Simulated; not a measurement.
**Ca: response to strain**

Aim: deform Ca (equal xy, yz and zx engineering shear strains of -2 %) and compute stress, forces and field gradients with LAPW, PAW and all-electron datasets made for the crystal.

Computed with an electronic-structure code (DFT PBEsol, scalar-relativistic, unless a step's input says otherwise).

### 1 The system as given

The structure is cubic, space group Fm-3m (No. 225). Conventional cell: a = 5.588 Å, b = 5.588 Å, c = 5.588 Å, α = 90.00°, β = 90.00°, γ = 90.00°. Around Ca (site symmetry m-3m) lie 12 Ca at 3.95 Å.

Structure file:

```cif
data_structure
_symmetry_space_group_name_H-M 'Fm-3m'
_symmetry_Int_Tables_number 225
_cell_length_a 5.5884
_cell_length_b 5.5884
_cell_length_c 5.5884
_cell_angle_alpha 90.000
_cell_angle_beta 90.000
_cell_angle_gamma 90.000
_cell_volume 174.53
loop_
_atom_site_label
_atom_site_type_symbol
_atom_site_symmetry_multiplicity
_atom_site_Wyckoff_symbol
_atom_site_fract_x
_atom_site_fract_y
_atom_site_fract_z
_atom_site_occupancy
Ca1 Ca 4 a 0.00000 0.00000 0.00000 1
```

The file gives the conventional cell by its symmetry; the runs use the cell typed in the input.

### 2 After the deformation

Space group Fm-3m before, R-3m after.

### 3 All-electron LAPW

The input, input.yaml:

```yaml
crystal:
  lattice:
    - [-0.055884, 2.766258, 2.766258]
    - [2.766258, -0.055884, 2.766258]
    - [2.766258, 2.766258, -0.055884]
  atoms:
    - { symbol: Ca, position: [0.0, 0.0, 0.0] }
kpoints:
  mp_grid: { grid: [11, 11, 11] }
  band_path:
    path:
      - [0.0, 0.0, 0.0]
      - [0.5, 0.5, 0.5]
      - [0.2551801333, 0.5, 0.7448198667]
      - [-0.2551801333, 0.2551801333, 0.5]
      - [0.0, 0.0, 0.5]
      - [0.0, 0.0, 0.0]
      - [-0.3775900666, 0.0, 0.3775900666]
      - [0.0, 0.3775900666, 0.6224099334]
      - [0.0, 0.5, 0.5]
    npoints: 5
scf:
  occupations: { method: fermi_dirac, width: 0.05 }
hamiltonian:
  xc: pbesol
  pseudopotentials: { kind: all_electron, lapw: { basis_error: 0.001 } }
output:
  forces: true
  stress: true
  eigenvalues: true
```

Command:

```console
$ dft run input.yaml --threads 1 --pin off --max-ram 3072MiB --backend cpu --events-out ev --progress --plain --runs-dir out
```

Output, shortened:

```text
LAPW: plane waves up to 4.624 Å⁻¹, error target 1.0e-3 eV per atom; small_component_spin mean_spin; Ca in spheres of 1.956 Å, 10 of its electrons in bands, Dirac shells []
[...]
Pseudopotentials: kind: all_electron
Pseudopotential: Ca, LAPW, valence charge 10, Koelling and Harmon's equation, gaussian nucleus
Functional definition: PBEsol
[...]
Crystal: 1 atoms, lattice volume = 43.619 Å³
Basis set: ecut = 81.45473037322304 eV, 65 PW (Γ), exchange–correlation at level 2
Bands: 9, of which v1, the nominal top of the filled ones, is band 5 counted from 1 (4 counted from 0)
Symmetry: 12 space group operations
Space group: R-3m (ITA 166), of the structure as read, at distance tolerance 3.5e-5 Å
k-points: 146 of 1331
[...]
SCF iter   1: F=—  HF=-18491.342608 eV  |F-HF|=—  |Δ(HF+E_count)|=         —  Δρ=3.31e-3  dr2=9.12e-3  ethr=9.16e-5  ⟨swp⟩=3.2  Hψ=10401  notcnv=0
[...]
SCF iter   5: F=-18491.345482 eV  HF=-18491.345482 eV  |F-HF|=5.30e-9  |Δ(HF+E_count)|=   1.26e-6  Δρ=3.59e-6  dr2=1.02e-8  ethr=9.32e-9  ⟨swp⟩=2.4  Hψ=4225  notcnv=0
[...]
NSCF: frozen V_eff on 41 k-points
SCF converged after 5 iterations
Free energy (F): -18491.345482 eV
[...]
E sigma→0 (E₀):  -18491.339962 eV
Entropy (-TS):   -0.011039 eV (-11.039 meV/atom)
Fermi energy:    4.921575 eV
[...]
--- Forces (eV/Å), atoms counted from 1 ---
  atom   1  Ca    -0.00000000    -0.00000000     0.00000000
[...]
--- Stress (GPa, compression-positive) ---
       -1.155844       0.268019       0.268019
        0.268019      -1.155844       0.268019
        0.268019       0.268019      -1.155844
  P = ⅓ Tr σ = -1.1558 GPa (-11.558 kbar)
--- Band table (eV; the first three rows and the last of 146) ---
  k-point 0: bands = ["-37.0049", "-17.9995", "-17.9980", "-17.9980", "0.9554", "7.1417", "7.1417", "7.3345", "8.2496"]
[...]
```

It took 3.8 s on 1 thread of Intel Xeon Platinum 8488C (Sapphire Rapids), shared host; peak memory 0.27 GiB.

This run gives: pressure -1.16 GPa; no gap.

### 4 PAW on the default files

The input, input.yaml:

```yaml
crystal:
  lattice:
    - [-0.055884, 2.766258, 2.766258]
    - [2.766258, -0.055884, 2.766258]
    - [2.766258, 2.766258, -0.055884]
  atoms:
    - { symbol: Ca, position: [0.0, 0.0, 0.0] }
kpoints:
  mp_grid: { grid: [11, 11, 11] }
scf:
  occupations: { method: fermi_dirac, width: 0.05 }
hamiltonian:
  xc: pbesol
  pseudopotentials: { kind: paw }
output:
  forces: true
  stress: true
  eigenvalues: true
  efg: { contact_densities: true }
  write_density: true
  write_potential: true
  elf: true
  volumetric_format: npy
```

Command:

```console
$ dft run input.yaml --threads 1 --pin off --max-ram 3072MiB --backend cpu --events-out ev --progress --plain --runs-dir out
```

Output, shortened:

```text
[...]
Pseudopotentials: kind: paw
Pseudopotential: Ca, paw, valence charge 10, recommended cutoff 420 eV (normal)
[... 1 set-up line as earlier in the session ...]
[...]
Crystal: 1 atoms, lattice volume = 43.619 Å³
Basis set: ecut = 420 eV, 881 PW (Γ), exchange–correlation on 54×54×54 points (8 copies of the dense FFT grid, shifted against one another)
Bands: 9, of which v1, the nominal top of the filled ones, is band 5 counted from 1 (4 counted from 0)
[... 2 set-up lines as earlier in the session ...]
k-points: 146 of 1331
[...]
SCF iter   1: F=—  HF=-1793.725177 eV  |F-HF|=—  |Δ(HF+E_count)|=         —  Δρ=2.03e-3  dr2=1.79e-3  ethr=1.77e-3  ⟨swp⟩=6.0  Hψ=11008  notcnv=0
[...]
SCF iter   6: F=-1793.724622 eV  HF=-1793.724622 eV  |F-HF|=8.14e-10  |Δ(HF+E_count)|=   1.45e-8  Δρ=1.15e-6  dr2=1.17e-9  ethr=3.67e-10  ⟨swp⟩=5.0  Hψ=6425  notcnv=0
[...]
SCF converged after 6 iterations
Free energy (F): -1793.724622 eV
[...]
E sigma→0 (E₀):  -1793.719103 eV
Entropy (-TS):   -0.011039 eV (-11.039 meV/atom)
Fermi energy:    4.643048 eV
[...]
--- Forces (eV/Å), atoms counted from 1 ---
  atom   1  Ca    -0.00000000     0.00000000     0.00000000
[...]
--- Stress (GPa, compression-positive) ---
       -1.156984       0.268102       0.268102
        0.268102      -1.156984       0.268102
        0.268102       0.268102      -1.156984
  P = ⅓ Tr σ = -1.1570 GPa (-11.570 kbar)
--- PAW observables at the nuclei: V_zz in 10²¹ V/m², potentials from the cell's mean, atoms counted from 1 ---
  atom   1  Ca V_zz =    +0.293830   η = 0.0000   by run symmetry: allowed
            electrostatic potential = -2209.111505 V   contact ρ = 41145.543864 e/Å³
--- Band table (eV; the first three rows and the last of 146) ---
  k-point 0: bands = ["-37.2824", "-18.2803", "-18.2787", "-18.2787", "0.6769", "6.8629", "6.8629", "7.0557", "7.9708"]
[...]
```

Run time: 3.2 s. Hardware: 1 thread of Intel Xeon Platinum 8488C (Sapphire Rapids), shared host; peak memory 0.4 GiB.

In short: pressure -1.16 GPa; no gap; Vzz Ca 0.29 (η = 0.00) (10²¹ V/m²).

The fields are shown in the conventional cell of this run's space group, carried over from its grid by interpolation.

Density in a lattice plane of the grid's cell (edges 3.99 and 9.49 Å, at 0.000 of the third edge), which holds Ca.

Ten even steps from '0' (0.05 e/Å³) to '9' (6.95 e/Å³):
```
5300000003
0000000000
0000000000
0000000000
0000000000
0000000000
0000000000
0000000000
0000000000
0000000000
0000000000
0000000000
0000000000
0000000000
0000000000
0000000000
0000000000
0000000000
5300000003
9710000017
```
Columns run along the first of these edges and rows up along the second, over one cell in 10 and 20 even steps from the bottom left corner. Atoms in the plane (fractional): Ca at (0.00, 0.00).

ELF in the same plane.

Ten even steps from '0' (0.06) to '9' (0.86):
```
9960141069
5300464003
0014565410
4444323444
6531000135
6510000015
6510000015
6630000036
7763101367
7775434577
7763101367
6630000036
6510000015
6510000015
6531000135
4444323444
0014565410
5300464003
9960141069
8980040089
```
Columns run along the first of these edges and rows up along the second, over one cell in 10 and 20 even steps from the bottom left corner. Atoms in the plane (fractional): Ca at (0.00, 0.00).

Both are smooth fields of the valence electrons: close to the nuclei they are not physical.

The highest ELF values outside the cores: 0.65 between the atoms, 2.8 Å from Ca.

### 5 Datasets made for this crystal

Changes to input.yaml since step 4:

```diff
@@ -13,3 +13,3 @@
   xc: pbesol
-  pseudopotentials: { kind: paw }
+  pseudopotentials: { kind: all_electron, datasets: crystal }
 output:
@@ -19,5 +19 @@
   efg: { contact_densities: true }
-  write_density: true
-  write_potential: true
-  elf: true
-  volumetric_format: npy
```

Command:

```console
$ dft run input.yaml --threads 1 --pin off --max-ram 3072MiB --backend cpu --events-out ev --progress --plain --runs-dir out
```

Output, shortened:

```text
[...]
[... 1 set-up line as earlier in the session ...]
Pseudopotential: Ca, paw, valence charge 10, recommended cutoff 200 eV (normal), Koelling and Harmon's equation, gaussian nucleus
[... 1 set-up line as earlier in the session ...]
[...]
Crystal: 1 atoms, lattice volume = 43.619 Å³
Basis set: ecut = 200 eV, 283 PW (Γ), exchange–correlation on 40×40×40 points (8 copies of the dense FFT grid, shifted against one another)
Bands: 9, of which v1, the nominal top of the filled ones, is band 5 counted from 1 (4 counted from 0)
[... 2 set-up lines as earlier in the session ...]
k-points: 146 of 1331
[...]
SCF iter   1: F=—  HF=-18491.334056 eV  |F-HF|=—  |Δ(HF+E_count)|=         —  Δρ=7.32e-3  dr2=2.32e-2  ethr=2.14e-4  ⟨swp⟩=5.7  Hψ=9779  notcnv=0
[...]
In the spheres:  the bands' charges fall short by 5.7e-8 e at most (sound up to 1e-3)
Fermi energy:    4.921434 eV
[...]
  The terms above E_closure are by the made datasets' own strengths, without shells solved beside the bands.
--- Forces (eV/Å), atoms counted from 1 ---
  atom   1  Ca     0.00000000    -0.00000000    -0.00000000
[...]
--- Stress (GPa, compression-positive) ---
       -1.158363       0.268059       0.268059
        0.268059      -1.158363       0.268059
        0.268059       0.268059      -1.158363
  P = ⅓ Tr σ = -1.1584 GPa (-11.584 kbar)
--- PAW observables at the nuclei: V_zz in 10²¹ V/m², potentials from the cell's mean, atoms counted from 1 ---
  atom   1  Ca V_zz =    +0.293476   η = 0.0000   by run symmetry: allowed
            electrostatic potential = -2207.750357 V   contact ρ = 41189.537462 e/Å³
--- Band table (eV; the first three rows and the last of 146) ---
  k-point 0: bands = ["-37.0045", "-17.9991", "-17.9977", "-17.9977", "0.9552", "7.1414", "7.1414"]
[...]
```

It took 5.1 s on 1 thread of Intel Xeon Platinum 8488C (Sapphire Rapids), shared host; peak memory 0.38 GiB.

This run gives: pressure -1.16 GPa; no gap; Vzz Ca 0.29 (η = 0.00) (10²¹ V/m²).

### 6 Stress and forces compared

Stress (GPa, compression positive):

```csv
method,xx,yy,zz,yz,xz,xy
LAPW,-1.16,-1.16,-1.16,0.27,0.27,0.27
PAW,-1.16,-1.16,-1.16,0.27,0.27,0.27
crystal datasets,-1.16,-1.16,-1.16,0.27,0.27,0.27
```

| method | pressure (GPa) | Vzz Ca (10²¹ V/m²) | SCF cycles, all passes |
| --- | --- | --- | --- |
| LAPW | -1.16 | – | 5 |
| PAW | -1.16 | 0.29 | 6 |
| crystal datasets | -1.16 | 0.29 | 6 |

### 7 Outcome

```
                                 quantity                                              value
                                 pressure  LAPW -1.16, PAW -1.16, crystal datasets -1.16 GPa
largest shear or deviatoric stress (LAPW)                                           0.27 GPa
```

The largest part of the stress beyond the pressure is 0.27 GPa in size. No run of the undeformed cell stands beside it, so the pressure holds what the given cell had before the change. PAW: stress within 0.01 GPa of LAPW. Crystal datasets: stress within 0.01 GPa of LAPW.
